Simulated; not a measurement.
**WSi (triplet): PBE, BLYP, r2SCAN, B97M-V, PBE0 over vertical spin and charge gaps, def2-QZVPP**

How well do these functionals follow the top wave-function level for WSi (triplet) over vertical spin and charge gaps?

Computed with an electronic-structure code, Gaussian basis. Level: def2-QZVPP, all electrons in the functionals.

The runs, in order: PBE, BLYP, r2SCAN, B97M-V, PBE0, at charge 0, triplet; charge 0, singlet; charge 0, quintet; charge 1, doublet; charge 1, quartet.

2 further runs of the same task are left out: 2 set aside as unsound or not needed.

### Step 1. What is computed

The geometry is a PBE0/def2-TZVP stationary point (not a proven minimum). No spin-orbit coupling is included. Elements past krypton take def2 core potentials.

2 atoms, charge 0, spin multiplicity 3.

Atoms are counted from 1 here; the program's logs count them from 0.

Bond lengths: W1–Si2 2.218 Å.

No dispersion term is added; B97M-V holds VV10 nonlocal correlation.

The geometry shown and the zero of energy belong to the point charge 0, triplet. The yardstick, UCCSD(T), and other wave-function levels (R restricted, U unrestricted, valence and pair active spaces) come from earlier runs.

### Step 2. PBE, charge 0, triplet

File in.yaml:

```yaml
crystal:
  periodic: [false, false, false]
  atoms:
    - {symbol: W, position_ang: [0.000000, 0.000000, 0.000000]}
    - {symbol: Si, position_ang: [0.000000, 0.000000, 2.218234]}
basis:
  gaussian: {orbitals: "def2-QZVPP.json"}
magnetization: {spin_polarized: true, initial_magnetization: 2}
hamiltonian: {xc: {name: PBE}}
output: {orbitals: {seedname: orbitals}}
```

Command:

```sh
> dft run in.yaml --threads 2 --pin off --events-out ev --progress --plain --max-ram 24576MiB --backend cuda --devices 0, --max-vram 18GiB
```

Output:

```text
Functional definition: PBE
  name "PBE"
  cite "Perdew, Burke & Ernzerhof, Phys. Rev. Lett. 77, 3865 (1996) doi:10.1103/PhysRevLett.77.3865"
  parent pbe
  parameter kappa = 0.804
  parameter beta = 0.06672455060314922
  exchange = pbe_x(kappa = kappa, mu = beta*pi^2/3)
  correlation = pbe_c(beta = beta)
772 factors; their error is unknown
mean field evaluation 1: about -9690.8834 eV, gradient 3.0e1 eV
mean field evaluation 2: about -9673.3456 eV, gradient 6.1e1 eV
mean field evaluation 4: about -9684.3743 eV, gradient 4.1e1 eV
mean field evaluation 8: about -9695.8819 eV, gradient 4.0e-1 eV
mean field evaluation 16: about -9695.8812 eV, gradient 4.6e-4 eV
mean field evaluation 32: about -9695.8779 eV, gradient 8.7e-1 eV
mean field evaluation 64: about -9695.8554 eV, gradient 1.5e0 eV
mean field evaluation 96: about -9695.8818 eV, gradient 5.9e-3 eV
mean field evaluation 128: about -9695.5317 eV, gradient 8.1e-1 eV
mean field evaluation 160: about -9692.2317 eV, gradient 1.6e1 eV
mean field evaluation 192: about -9695.0575 eV, gradient 2.2e0 eV
mean field evaluation 224: about -9695.8828 eV, gradient 3.7e-1 eV
mean field -9695.88379494 eV, -356.3171573580 hartree, gradient 9.9e-6 eV, S^2 2.198380; 18 other end points of the search recorded, 0 dependent functions left out
reference -9695.88382676 eV, -356.3171585274 hartree; 15, 13 occupied and 136, 138 virtual orbitals, 772 factors
Total energy: -9695.88382676 eV, -356.3171585274 hartree
```

Wall time 18 s (1 × H100 (card shared with other runs) with 2 threads of AMD EPYC 7R13, shared host); peak host memory 0.84 GiB.

From the report: ⟨S²⟩ of the determinant 2.198 (pure triplet: 2.00).

### Step 3. PBE, charge 0, singlet

in.yaml: that of step 2 with these lines changed.

```diff
@@ -7,3 +7,3 @@
   gaussian: {orbitals: "def2-QZVPP.json"}
-magnetization: {spin_polarized: true, initial_magnetization: 2}
+magnetization: {spin_polarized: true, initial_magnetization: 0}
 hamiltonian: {xc: {name: PBE}}
```

Same command.

Output (excerpt; [...] marks lines left out):

```text
Functional definition: PBE
  name "PBE"
  cite "Perdew, Burke & Ernzerhof, Phys. Rev. Lett. 77, 3865 (1996) doi:10.1103/PhysRevLett.77.3865"
  parent pbe
[...]
772 factors; their error is unknown
[...]
mean field -9695.70784308 eV, -356.3106912465 hartree, gradient 3.9e-6 eV, S^2 1.173559; 24 other end points of the search recorded, 0 dependent functions left out
reference -9695.70787461 eV, -356.3106924052 hartree; 14, 14 occupied and 137, 137 virtual orbitals, 772 factors
Total energy: -9695.70787461 eV, -356.3106924052 hartree
```

Wall time 20 s (1 × H100 (card shared with other runs) with 2 threads of AMD EPYC 7R13, shared host); peak host memory 0.84 GiB.

From the report: ⟨S²⟩ of the determinant 1.174 (pure singlet: 0.00). The determinant is far from a pure spin state, so its energy mixes those of several spin states (harmless only where they are near-degenerate, as at dissociation).

From charge 0, triplet: +17.0 kJ/mol.

### Step 4. PBE, charge 0, quintet

in.yaml: that of step 3 with these lines changed.

```diff
@@ -7,3 +7,3 @@
   gaussian: {orbitals: "def2-QZVPP.json"}
-magnetization: {spin_polarized: true, initial_magnetization: 0}
+magnetization: {spin_polarized: true, initial_magnetization: 4}
 hamiltonian: {xc: {name: PBE}}
```

Launched as before.

Output (excerpt; [...] marks lines left out):

```text
Functional definition: PBE
  name "PBE"
  cite "Perdew, Burke & Ernzerhof, Phys. Rev. Lett. 77, 3865 (1996) doi:10.1103/PhysRevLett.77.3865"
  parent pbe
[...]
772 factors; their error is unknown
[...]
mean field -9696.03905815 eV, -356.3228631756 hartree, gradient 1.2e-5 eV, S^2 6.099435; 9 other end points of the search recorded, 0 dependent functions left out
reference -9696.03909125 eV, -356.3228643923 hartree; 16, 12 occupied and 135, 139 virtual orbitals, 772 factors
Total energy: -9696.03909125 eV, -356.3228643923 hartree
```

It took 15 s on 1 × H100 (card shared with other runs) with 2 threads of AMD EPYC 7R13, shared host; peak host memory 0.82 GiB.

From the report: ⟨S²⟩ of the determinant 6.099 (pure quintet: 6.00).

From charge 0, triplet: -15.0 kJ/mol.

### Step 5. PBE, charge 1, doublet

in.yaml: that of step 4 with these lines changed.

```diff
@@ -7,3 +7,4 @@
   gaussian: {orbitals: "def2-QZVPP.json"}
-magnetization: {spin_polarized: true, initial_magnetization: 4}
+total_charge: 1
+magnetization: {spin_polarized: true, initial_magnetization: 1}
 hamiltonian: {xc: {name: PBE}}
```

Launched as before.

Output (excerpt; [...] marks lines left out):

```text
Functional definition: PBE
  name "PBE"
  cite "Perdew, Burke & Ernzerhof, Phys. Rev. Lett. 77, 3865 (1996) doi:10.1103/PhysRevLett.77.3865"
  parent pbe
[...]
772 factors; their error is unknown
[...]
mean field -9687.85637620 eV, -356.0221551604 hartree, gradient 3.5e-6 eV, S^2 1.810697; 16 other end points of the search recorded, 0 dependent functions left out
reference -9687.85641486 eV, -356.0221565811 hartree; 14, 13 occupied and 137, 138 virtual orbitals, 772 factors
Total energy: -9687.85641486 eV, -356.0221565811 hartree
```

Run time: 20 s. Hardware: 1 × H100 (card shared with other runs) with 2 threads of AMD EPYC 7R13, shared host; peak host memory 0.83 GiB.

From the report: ⟨S²⟩ of the determinant 1.811 (pure doublet: 0.75). The determinant is far from a pure spin state, so its energy mixes those of several spin states (harmless only where they are near-degenerate, as at dissociation).

From charge 0, triplet: +774.5 kJ/mol.

### Step 6. PBE, charge 1, quartet

in.yaml: that of step 5 with these lines changed.

```diff
@@ -8,3 +8,3 @@
 total_charge: 1
-magnetization: {spin_polarized: true, initial_magnetization: 1}
+magnetization: {spin_polarized: true, initial_magnetization: 3}
 hamiltonian: {xc: {name: PBE}}
```

Same command.

Output (excerpt; [...] marks lines left out):

```text
Functional definition: PBE
  name "PBE"
  cite "Perdew, Burke & Ernzerhof, Phys. Rev. Lett. 77, 3865 (1996) doi:10.1103/PhysRevLett.77.3865"
  parent pbe
[...]
772 factors; their error is unknown
[...]
mean field -9688.10044348 eV, -356.0311244676 hartree, gradient 1.9e-6 eV, S^2 4.067114; 6 other end points of the search recorded, 0 dependent functions left out
reference -9688.10047917 eV, -356.0311257793 hartree; 15, 12 occupied and 136, 139 virtual orbitals, 772 factors
Total energy: -9688.10047917 eV, -356.0311257793 hartree
```

Wall time 33 s (1 × H100 (card shared with other runs) with 2 threads of AMD EPYC 7R13, shared host); peak host memory 0.82 GiB.

From the report: ⟨S²⟩ of the determinant 4.067 (pure quartet: 3.75).

From charge 0, triplet: +751.0 kJ/mol.

### Step 7. BLYP, charge 0, triplet

File in.yaml:

```yaml
crystal:
  periodic: [false, false, false]
  atoms:
    - {symbol: W, position_ang: [0.000000, 0.000000, 0.000000]}
    - {symbol: Si, position_ang: [0.000000, 0.000000, 2.218234]}
basis:
  gaussian: {orbitals: "def2-QZVPP.json"}
magnetization: {spin_polarized: true, initial_magnetization: 2}
hamiltonian: {xc: {name: BLYP}}
```

Launched as before.

Output (excerpt; [...] marks lines left out):

```text
Functional definition: BLYP
  name "BLYP"
  cite "Becke, Phys. Rev. A 38, 3098 (1988) doi:10.1103/PhysRevA.38.3098"
  cite "Lee, Yang & Parr, Phys. Rev. B 37, 785 (1988) doi:10.1103/PhysRevB.37.785"
[...]
772 factors; their error is unknown
[...]
mean field -9698.74336180 eV, -356.4222445017 hartree, gradient 9.7e-6 eV, S^2 2.043562; 11 other end points of the search recorded, 0 dependent functions left out
reference -9698.74359409 eV, -356.4222530382 hartree; 15, 13 occupied and 136, 138 virtual orbitals, 772 factors
Total energy: -9698.74359409 eV, -356.4222530382 hartree
```

It took 15 s on 1 × H100 (card shared with other runs) with 2 threads of AMD EPYC 7R13, shared host; peak host memory 0.82 GiB.

From the report: ⟨S²⟩ of the determinant 2.044 (pure triplet: 2.00).

### Step 8. BLYP, charge 0, singlet

in.yaml: that of step 7 with these lines changed.

```diff
@@ -7,3 +7,3 @@
   gaussian: {orbitals: "def2-QZVPP.json"}
-magnetization: {spin_polarized: true, initial_magnetization: 2}
+magnetization: {spin_polarized: true, initial_magnetization: 0}
 hamiltonian: {xc: {name: BLYP}}
```

The command is unchanged.

Output (excerpt; [...] marks lines left out):

```text
Functional definition: BLYP
  name "BLYP"
  cite "Becke, Phys. Rev. A 38, 3098 (1988) doi:10.1103/PhysRevA.38.3098"
  cite "Lee, Yang & Parr, Phys. Rev. B 37, 785 (1988) doi:10.1103/PhysRevB.37.785"
[...]
772 factors; their error is unknown
[...]
mean field -9698.59145572 eV, -356.4166620563 hartree, gradient 8.8e-6 eV, S^2 1.090931; 26 other end points of the search recorded, 0 dependent functions left out
reference -9698.59168693 eV, -356.4166705531 hartree; 14, 14 occupied and 137, 137 virtual orbitals, 772 factors
Total energy: -9698.59168693 eV, -356.4166705531 hartree
```

It took 27 s on 1 × H100 (card shared with other runs) with 2 threads of AMD EPYC 7R13, shared host; peak host memory 0.84 GiB.

From the report: ⟨S²⟩ of the determinant 1.091 (pure singlet: 0.00). The determinant is far from a pure spin state, so its energy mixes those of several spin states (harmless only where they are near-degenerate, as at dissociation).

From charge 0, triplet: +14.7 kJ/mol.

### Step 9. BLYP, charge 0, quintet

in.yaml: that of step 8 with these lines changed.

```diff
@@ -7,3 +7,3 @@
   gaussian: {orbitals: "def2-QZVPP.json"}
-magnetization: {spin_polarized: true, initial_magnetization: 0}
+magnetization: {spin_polarized: true, initial_magnetization: 4}
 hamiltonian: {xc: {name: BLYP}}
```

Same command.

Output (excerpt; [...] marks lines left out):

```text
Functional definition: BLYP
  name "BLYP"
  cite "Becke, Phys. Rev. A 38, 3098 (1988) doi:10.1103/PhysRevA.38.3098"
  cite "Lee, Yang & Parr, Phys. Rev. B 37, 785 (1988) doi:10.1103/PhysRevB.37.785"
[...]
772 factors; their error is unknown
[...]
mean field -9698.66792272 eV, -356.4194721669 hartree, gradient 1.2e-5 eV, S^2 6.061501; 13 other end points of the search recorded, 0 dependent functions left out
reference -9698.66815524 eV, -356.4194807117 hartree; 16, 12 occupied and 135, 139 virtual orbitals, 772 factors
Total energy: -9698.66815524 eV, -356.4194807117 hartree
```

Wall time 18 s (1 × H100 (card shared with other runs) with 2 threads of AMD EPYC 7R13, shared host); peak host memory 0.8 GiB.

From the report: ⟨S²⟩ of the determinant 6.062 (pure quintet: 6.00).

From charge 0, triplet: +7.3 kJ/mol.

### Step 10. BLYP, charge 1, doublet

in.yaml: that of step 9 with these lines changed.

```diff
@@ -7,3 +7,4 @@
   gaussian: {orbitals: "def2-QZVPP.json"}
-magnetization: {spin_polarized: true, initial_magnetization: 4}
+total_charge: 1
+magnetization: {spin_polarized: true, initial_magnetization: 1}
 hamiltonian: {xc: {name: BLYP}}
```

Same command.

Output (excerpt; [...] marks lines left out):

```text
Functional definition: BLYP
  name "BLYP"
  cite "Becke, Phys. Rev. A 38, 3098 (1988) doi:10.1103/PhysRevA.38.3098"
  cite "Lee, Yang & Parr, Phys. Rev. B 37, 785 (1988) doi:10.1103/PhysRevB.37.785"
[...]
772 factors; their error is unknown
[...]
mean field -9690.82167148 eV, -356.1311277522 hartree, gradient 9.2e-6 eV, S^2 1.684368; 17 other end points of the search recorded, 0 dependent functions left out
reference -9690.82192366 eV, -356.1311370196 hartree; 14, 13 occupied and 137, 138 virtual orbitals, 772 factors
Total energy: -9690.82192366 eV, -356.1311370196 hartree
```

Run time: 17 s. Hardware: 1 × H100 (card shared with other runs) with 2 threads of AMD EPYC 7R13, shared host; peak host memory 0.84 GiB.

From the report: ⟨S²⟩ of the determinant 1.684 (pure doublet: 0.75). The determinant is far from a pure spin state, so its energy mixes those of several spin states (harmless only where they are near-degenerate, as at dissociation).

From charge 0, triplet: +764.3 kJ/mol.

### Step 11. BLYP, charge 1, quartet

in.yaml: that of step 10 with these lines changed.

```diff
@@ -8,3 +8,3 @@
 total_charge: 1
-magnetization: {spin_polarized: true, initial_magnetization: 1}
+magnetization: {spin_polarized: true, initial_magnetization: 3}
 hamiltonian: {xc: {name: BLYP}}
```

Launched as before.

Output (excerpt; [...] marks lines left out):

```text
Functional definition: BLYP
  name "BLYP"
  cite "Becke, Phys. Rev. A 38, 3098 (1988) doi:10.1103/PhysRevA.38.3098"
  cite "Lee, Yang & Parr, Phys. Rev. B 37, 785 (1988) doi:10.1103/PhysRevB.37.785"
[...]
772 factors; their error is unknown
[...]
mean field -9691.01256463 eV, -356.1381429460 hartree, gradient 3.1e-6 eV, S^2 3.980696; 18 other end points of the search recorded, 0 dependent functions left out
reference -9691.01281656 eV, -356.1381522043 hartree; 15, 12 occupied and 136, 139 virtual orbitals, 772 factors
Total energy: -9691.01281656 eV, -356.1381522043 hartree
```

Wall time 37 s (1 × H100 (card shared with other runs) with 2 threads of AMD EPYC 7R13, shared host); peak host memory 0.84 GiB.

From the report: ⟨S²⟩ of the determinant 3.981 (pure quartet: 3.75).

From charge 0, triplet: +745.9 kJ/mol.

### Step 12. r2SCAN, charge 0, triplet

File in.yaml:

```yaml
crystal:
  periodic: [false, false, false]
  atoms:
    - {symbol: W, position_ang: [0.000000, 0.000000, 0.000000]}
    - {symbol: Si, position_ang: [0.000000, 0.000000, 2.218234]}
basis:
  gaussian: {orbitals: "def2-QZVPP.json"}
magnetization: {spin_polarized: true, initial_magnetization: 2}
hamiltonian: {xc: {name: r2SCAN}}
```

The command is unchanged.

Output (excerpt; [...] marks lines left out):

```text
Functional definition: r2SCAN
  name "r2SCAN"
  cite "Furness, Kaplan, Ning, Perdew & Sun, J. Phys. Chem. Lett. 11, 8208 (2020) doi:10.1021/acs.jpclett.0c02405"
  cite "Furness, Kaplan, Ning, Perdew & Sun, J. Phys. Chem. Lett. 11, 9248 (2020) doi:10.1021/acs.jpclett.0c03077"
  parent r2scan
[...]
772 factors; their error is unknown
[...]
mean field -9698.85137970 eV, -356.4262140863 hartree, gradient 1.2e-6 eV, S^2 2.547554; 19 other end points of the search recorded, 0 dependent functions left out
reference -9698.85139803 eV, -356.4262147599 hartree; 15, 13 occupied and 136, 138 virtual orbitals, 772 factors
Total energy: -9698.85139803 eV, -356.4262147599 hartree
```

Wall time 23 s (1 × H100 (card shared with other runs) with 2 threads of AMD EPYC 7R13, shared host); peak host memory 0.87 GiB.

From the report: ⟨S²⟩ of the determinant 2.548 (pure triplet: 2.00). The determinant is far from a pure spin state, so its energy mixes those of several spin states (harmless only where they are near-degenerate, as at dissociation).

### Step 13. r2SCAN, charge 0, singlet

in.yaml: that of step 12 with these lines changed.

```diff
@@ -7,3 +7,3 @@
   gaussian: {orbitals: "def2-QZVPP.json"}
-magnetization: {spin_polarized: true, initial_magnetization: 2}
+magnetization: {spin_polarized: true, initial_magnetization: 0}
 hamiltonian: {xc: {name: r2SCAN}}
```

The command is unchanged.

Output (excerpt; [...] marks lines left out):

```text
Functional definition: r2SCAN
  name "r2SCAN"
  cite "Furness, Kaplan, Ning, Perdew & Sun, J. Phys. Chem. Lett. 11, 8208 (2020) doi:10.1021/acs.jpclett.0c02405"
  cite "Furness, Kaplan, Ning, Perdew & Sun, J. Phys. Chem. Lett. 11, 9248 (2020) doi:10.1021/acs.jpclett.0c03077"
  parent r2scan
[...]
772 factors; their error is unknown
[...]
mean field -9698.56769573 eV, -356.4157888926 hartree, gradient 2.4e-6 eV, S^2 1.412720; 11 other end points of the search recorded, 0 dependent functions left out
reference -9698.56771420 eV, -356.4157895717 hartree; 14, 14 occupied and 137, 137 virtual orbitals, 772 factors
Total energy: -9698.56771420 eV, -356.4157895717 hartree
```

Run time: 27 s. Hardware: 1 × H100 (card shared with other runs) with 2 threads of AMD EPYC 7R13, shared host; peak host memory 0.86 GiB.

From the report: ⟨S²⟩ of the determinant 1.413 (pure singlet: 0.00). The determinant is far from a pure spin state, so its energy mixes those of several spin states (harmless only where they are near-degenerate, as at dissociation).

From charge 0, triplet: +27.4 kJ/mol.

### Step 14. r2SCAN, charge 0, quintet

in.yaml: that of step 13 with these lines changed.

```diff
@@ -7,3 +7,3 @@
   gaussian: {orbitals: "def2-QZVPP.json"}
-magnetization: {spin_polarized: true, initial_magnetization: 0}
+magnetization: {spin_polarized: true, initial_magnetization: 4}
 hamiltonian: {xc: {name: r2SCAN}}
```

Launched as before.

Output (excerpt; [...] marks lines left out):

```text
Functional definition: r2SCAN
  name "r2SCAN"
  cite "Furness, Kaplan, Ning, Perdew & Sun, J. Phys. Chem. Lett. 11, 8208 (2020) doi:10.1021/acs.jpclett.0c02405"
  cite "Furness, Kaplan, Ning, Perdew & Sun, J. Phys. Chem. Lett. 11, 9248 (2020) doi:10.1021/acs.jpclett.0c03077"
  parent r2scan
[...]
772 factors; their error is unknown
[...]
mean field -9699.14634339 eV, -356.4370538021 hartree, gradient 5.9e-7 eV, S^2 6.223652; 17 other end points of the search recorded, 0 dependent functions left out
reference -9699.14636169 eV, -356.4370544747 hartree; 16, 12 occupied and 135, 139 virtual orbitals, 772 factors
Total energy: -9699.14636169 eV, -356.4370544747 hartree
```

Run time: 17 s. Hardware: 1 × H100 (card shared with other runs) with 2 threads of AMD EPYC 7R13, shared host; peak host memory 0.87 GiB.

From the report: ⟨S²⟩ of the determinant 6.224 (pure quintet: 6.00).

From charge 0, triplet: -28.5 kJ/mol.

### Step 15. r2SCAN, charge 1, doublet

in.yaml: that of step 14 with these lines changed.

```diff
@@ -7,3 +7,4 @@
   gaussian: {orbitals: "def2-QZVPP.json"}
-magnetization: {spin_polarized: true, initial_magnetization: 4}
+total_charge: 1
+magnetization: {spin_polarized: true, initial_magnetization: 1}
 hamiltonian: {xc: {name: r2SCAN}}
```

The command is unchanged.

Output (excerpt; [...] marks lines left out):

```text
Functional definition: r2SCAN
  name "r2SCAN"
  cite "Furness, Kaplan, Ning, Perdew & Sun, J. Phys. Chem. Lett. 11, 8208 (2020) doi:10.1021/acs.jpclett.0c02405"
  cite "Furness, Kaplan, Ning, Perdew & Sun, J. Phys. Chem. Lett. 11, 9248 (2020) doi:10.1021/acs.jpclett.0c03077"
  parent r2scan
[...]
772 factors; their error is unknown
[...]
mean field -9690.91343430 eV, -356.1344999736 hartree, gradient 1.1e-5 eV, S^2 2.234971; 27 other end points of the search recorded, 0 dependent functions left out
reference -9690.91345003 eV, -356.1345005515 hartree; 14, 13 occupied and 137, 138 virtual orbitals, 772 factors
Total energy: -9690.91345003 eV, -356.1345005515 hartree
```

Run time: 34 s. Hardware: 1 × H100 (card shared with other runs) with 2 threads of AMD EPYC 7R13, shared host; peak host memory 0.86 GiB.

From the report: ⟨S²⟩ of the determinant 2.235 (pure doublet: 0.75). The determinant is far from a pure spin state, so its energy mixes those of several spin states (harmless only where they are near-degenerate, as at dissociation).

From charge 0, triplet: +765.9 kJ/mol.

### Step 16. r2SCAN, charge 1, quartet

in.yaml: that of step 15 with these lines changed.

```diff
@@ -8,3 +8,3 @@
 total_charge: 1
-magnetization: {spin_polarized: true, initial_magnetization: 1}
+magnetization: {spin_polarized: true, initial_magnetization: 3}
 hamiltonian: {xc: {name: r2SCAN}}
```

The command is unchanged.

Output (excerpt; [...] marks lines left out):

```text
Functional definition: r2SCAN
  name "r2SCAN"
  cite "Furness, Kaplan, Ning, Perdew & Sun, J. Phys. Chem. Lett. 11, 8208 (2020) doi:10.1021/acs.jpclett.0c02405"
  cite "Furness, Kaplan, Ning, Perdew & Sun, J. Phys. Chem. Lett. 11, 9248 (2020) doi:10.1021/acs.jpclett.0c03077"
  parent r2scan
[...]
772 factors; their error is unknown
[...]
mean field -9691.25927453 eV, -356.1472093675 hartree, gradient 9.0e-6 eV, S^2 4.312071; 36 other end points of the search recorded, 0 dependent functions left out
reference -9691.25928940 eV, -356.1472099139 hartree; 15, 12 occupied and 136, 139 virtual orbitals, 772 factors
Total energy: -9691.25928940 eV, -356.1472099139 hartree
```

Run time: 53 s. Hardware: 1 × H100 (card shared with other runs) with 2 threads of AMD EPYC 7R13, shared host; peak host memory 0.85 GiB.

From the report: ⟨S²⟩ of the determinant 4.312 (pure quartet: 3.75). The determinant is far from a pure spin state, so its energy mixes those of several spin states (harmless only where they are near-degenerate, as at dissociation).

From charge 0, triplet: +732.5 kJ/mol.

(Continued in part 2 of 2.)
